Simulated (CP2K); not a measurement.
# SiHCl3 (trichlorosilane): PBE/DZVP-MOLOPT-SR-GTH (core potential)

Aim: the vertical singlet–triplet gap of SiHCl3 (trichlorosilane) at PBE/DZVP-MOLOPT-SR-GTH (core potential), from 2 runs. 

The results are computed with CP2K 2026.2.

2 further runs of the same task are left out: 1 that didn't finish, 1 set aside as unsound or not needed.

**The experiment to reproduce.**

From NIST CCCBDB, for the gas: dipole moment 0.86 D.

The results are compared with them further down.

### Step 1. The molecule

SiHCl3 has 5 atoms, charge 0, and is taken as a singlet. SMILES: `Cl[SiH](Cl)Cl`. Geometry: relaxed at PBE0-D4/def2-TZVP.

Bond lengths: Cl1–Si2 2.030 Å, Si2–Cl3 2.030 Å, Si2–Cl4 2.030 Å, Si2–H5 1.469 Å. Angles: Cl1–Si2–Cl3 109.5°, Cl1–Si2–Cl4 109.5°, Cl3–Si2–Cl4 109.5°, Cl1–Si2–H5 109.5°, Cl3–Si2–H5 109.4°, Cl4–Si2–H5 109.4°.

### Step 2. The energy at PBE/DZVP-MOLOPT-SR-GTH (core potential)

Contents of gas.inp:

```
&GLOBAL
  PROJECT_NAME gas
  RUN_TYPE ENERGY
  PRINT_LEVEL MEDIUM
&END

&FORCE_EVAL
  METHOD QS
  &DFT
    BASIS_SET_FILE_NAME BASIS_MOLOPT
    POTENTIAL_FILE_NAME GTH_POTENTIALS
    ! Quickstep
    &QS
      METHOD GPW
      EPS_DEFAULT 1.0E-10
    &END
    ! real-space grids
    &MGRID
      CUTOFF 400
      REL_CUTOFF 50
      NGRIDS 4
    &END
    ! isolated system
    &POISSON
      PERIODIC NONE
      POISSON_SOLVER MULTIPOLE
    &END
    ! self-consistent field
    &SCF
      SCF_GUESS ATOMIC
      EPS_SCF 1.0E-06
      MAX_SCF 150
      ADDED_MOS 3
      &DIAGONALIZATION
        ALGORITHM STANDARD
      &END
      &MIXING
        METHOD DIRECT_P_MIXING
        ALPHA 0.4
      &END
    &END
    ! exchange and correlation
    &XC
      &XC_FUNCTIONAL PBE
      &END
    &END
    ! extra output
    &PRINT
      &MOMENTS
        PERIODIC F
        REFERENCE COM
        MAX_MOMENT 1
      &END
      &MO ON
        ENERGIES T
        OCCUPATION_NUMBERS T
        NDIGITS 6
        &EACH
          QS_SCF 0
        &END
        ADD_LAST NUMERIC
      &END
      &HIRSHFELD OFF
      &END
    &END
  &END
  &SUBSYS
    &CELL
      ABC 9.8 10.1 9.6
      PERIODIC NONE
    &END
    &COORD
      Cl     6.321120     4.096980     5.929900
      Si     4.548890     4.655720     5.113460
      Cl     4.647890     6.602110     4.546730
      Cl     4.154170     3.497890     3.493830
      H      3.478880     4.489350     6.106170
    &END
    &KIND Cl
      BASIS_SET DZVP-MOLOPT-SR-GTH-q7
      POTENTIAL GTH-PBE-q7
    &END
    &KIND Si
      BASIS_SET DZVP-MOLOPT-SR-GTH-q4
      POTENTIAL GTH-PBE-q4
    &END
    &KIND H
      BASIS_SET DZVP-MOLOPT-SR-GTH-q1
      POTENTIAL GTH-PBE-q1
    &END
  &END
&END
```

Command:

```sh
OMP_NUM_THREADS=1 cp2k.psmp -i gas.inp > gas.out 2>&1
```

The program printed, shortened:

```text
CP2K| version string:                                       CP2K version 2026.2
[...]
 GLOBAL| Method name                                                        CP2K
[...]
 GLOBAL| Run type                                                         ENERGY
[...]
 DFT| Spin restricted Kohn-Sham (RKS) calculation                            RKS
 DFT| Multiplicity                                                             1
[...]
 DFT| Charge                                                                   0
[...]
 FUNCTIONAL| PBE:
 QS| Method:                                                                 GPW
[...]
 QS| Density cutoff [a.u.]:                                                200.0
[...]
 QS| Relative density cutoff [a.u.]:                                        25.0
[...]
                             - Atoms:                                          5
[...]
                             - Spherical basis functions:                     57
[...]
 Number of electrons:                                                         26
[...]
     1 P_Mix/Diag. 0.40E+00    1.0     1.20084749       -49.4833902339 -4.95E+01
[...]
    14 DIIS/Diag.  0.22E-07    1.1     0.00000004       -49.5878609921 -2.63E-13
  *** SCF run converged in    14 steps ***
[...]
  Overlap energy of the core charge distribution:               0.00000001728601
  Self energy of the core charge distribution:               -112.80976977910818
  Core Hamiltonian energy:                                     26.02358746603675
  Hartree energy:                                              47.53499234636320
  Exchange-correlation energy:                                -10.33667104271499
  Total energy:                                               -49.58786099213719
[...]
                     Mulliken Population Analysis
 #  Atom  Element  Kind  Atomic population                           Net charge
       1     Cl       1          7.069101                             -0.069101
       2     Si       2          3.865839                              0.134161
       3     Cl       1          7.067894                             -0.067894
       4     Cl       1          7.069635                             -0.069635
       5     H        3          0.927531                              0.072469
 # Total charge                             26.000000                 -0.000000
[...]
  Dipole moment [Debye]
    X= -0.4761476E+00 Y= -0.5702461E-01 Z=  0.4466191E+00  Total=      0.6553144
 ENERGY| Total FORCE_EVAL ( QS ) energy [hartree]            -49.587860992137195
[...]
```

Wall time 16 s (1 thread of Arm Neoverse V1, shared host); peak memory 0.75 GiB.

### Step 3. The triplet, same level

Contents of qs.inp:

```
&FORCE_EVAL
 METHOD Quickstep
 &DFT
  BASIS_SET_FILE_NAME BASIS_MOLOPT
  POTENTIAL_FILE_NAME GTH_POTENTIALS
  MULTIPLICITY 3
  SPIN_POLARIZED T
  &QS
   METHOD GPW
   EPS_DEFAULT 1.0E-10
  &END QS
  &MGRID
   CUTOFF 400
   REL_CUTOFF 50
   NGRIDS 4
  &END MGRID
  &POISSON
   PERIODIC NONE
   POISSON_SOLVER MULTIPOLE
  &END POISSON
  &SCF
   SCF_GUESS ATOMIC
   EPS_SCF 1.0E-06
   MAX_SCF 40
   &OT
    MINIMIZER CG
    PRECONDITIONER FULL_SINGLE_INVERSE
   &END OT
   &OUTER_SCF
    EPS_SCF 1.0E-06
    MAX_SCF 10
   &END OUTER_SCF
  &END SCF
  &XC
   &XC_FUNCTIONAL PBE
   &END XC_FUNCTIONAL
  &END XC
  &PRINT
   &MOMENTS
    PERIODIC F
    REFERENCE COM
    MAX_MOMENT 1
   &END MOMENTS
   &MO_CUBES
    NLUMO 3
    NHOMO -1
    WRITE_CUBE F
   &END MO_CUBES
   &HIRSHFELD OFF
   &END HIRSHFELD
  &END PRINT
 &END DFT
 &SUBSYS
  &CELL
   ABC 9.8 10.1 9.6
   PERIODIC NONE
  &END CELL
  &COORD
   Cl     1.690930    -0.571430     0.891880
   Si    -0.081300    -0.012690     0.075440
   Cl     0.017700     1.933700    -0.491290
   Cl    -0.476020    -1.170520    -1.544190
   H     -1.151310    -0.179060     1.068150
  &END COORD
  &TOPOLOGY
   &CENTER_COORDINATES
   &END CENTER_COORDINATES
  &END TOPOLOGY
  &KIND Cl
   BASIS_SET DZVP-MOLOPT-SR-GTH-q7
   POTENTIAL GTH-PBE-q7
  &END KIND
  &KIND Si
   BASIS_SET DZVP-MOLOPT-SR-GTH-q4
   POTENTIAL GTH-PBE-q4
  &END KIND
  &KIND H
   BASIS_SET DZVP-MOLOPT-SR-GTH-q1
   POTENTIAL GTH-PBE-q1
  &END KIND
 &END SUBSYS
&END FORCE_EVAL
&GLOBAL
 PROJECT qs
 RUN_TYPE ENERGY
 PRINT_LEVEL MEDIUM
&END GLOBAL
```

Command:

```sh
OMP_NUM_THREADS=1 cp2k.psmp -i qs.inp -o qs.out
```

The program printed, shortened:

```text
CP2K| version string:                                       CP2K version 2026.2
[...]
 GLOBAL| Method name                                                        CP2K
[...]
 GLOBAL| Run type                                                         ENERGY
[...]
 DFT| Spin unrestricted (spin-polarized) Kohn-Sham calculation               UKS
 DFT| Multiplicity                                                             3
[...]
 DFT| Charge                                                                   0
[...]
 FUNCTIONAL| PBE:
 QS| Method:                                                                 GPW
[...]
 QS| Density cutoff [a.u.]:                                                200.0
[...]
 QS| Relative density cutoff [a.u.]:                                        25.0
[...]
                             - Atoms:                                          5
[...]
                             - Spherical basis functions:                     57
[...]
 Number of electrons:                                                         14
[...]
     1 OT CG       0.80E-01    1.7     0.06934422       -48.2885049905 -4.83E+01
[...]
     2 OT CG       0.58E-01    1.7     0.00000099       -49.3414416877 -5.81E-10
  *** SCF run converged in     2 steps ***
[...]
  Overlap energy of the core charge distribution:               0.00000001728601
  Self energy of the core charge distribution:               -112.80976977910818
  Core Hamiltonian energy:                                     26.40099783043175
  Hartree energy:                                              47.40437617255263
  Exchange-correlation energy:                                -10.33704592886455
  Total energy:                                               -49.34144168770234
[...]
  Dipole moment [Debye]
    X= -0.1553999E+00 Y= -0.2042463E-01 Z=  0.1449486E+00  Total=      0.2134863
[...]
 HOMO - LUMO gap [eV] :    0.070082
 ENERGY| Total FORCE_EVAL ( QS ) energy [hartree]            -49.341441687702343
[...]
```

Wall time 3.8 min (1 thread of Arm Neoverse V1, shared host); peak memory 0.95 GiB.

### Step 4. Outcome

At PBE/DZVP-MOLOPT-SR-GTH (core potential):

| quantity | value |
| --- | --- |
| singlet: total energy | -49.58786 Eh |
| singlet: dipole moment | 0.66 D |
| singlet: HOMO energy | -7.84 eV |
| singlet: LUMO energy | -1.11 eV |
| singlet: HOMO–LUMO gap | 6.73 eV |
| triplet: total energy | -49.34144 Eh |
| triplet: dipole moment | 0.21 D |
| triplet: HOMO energy (highest over α and β) | -1.11 eV |
| triplet: ⟨S²⟩ | 2.003 |
| vertical energy of the triplet above the singlet | 6.705 eV |

At this shape the triplet lies 6.71 eV (155 kcal/mol) above the singlet. At PBE/DZVP-MOLOPT-SR-GTH: Experiment gives 0.86 D for the dipole moment (NIST CCCBDB), so the computed value is 0.20 D (24 %) too low.
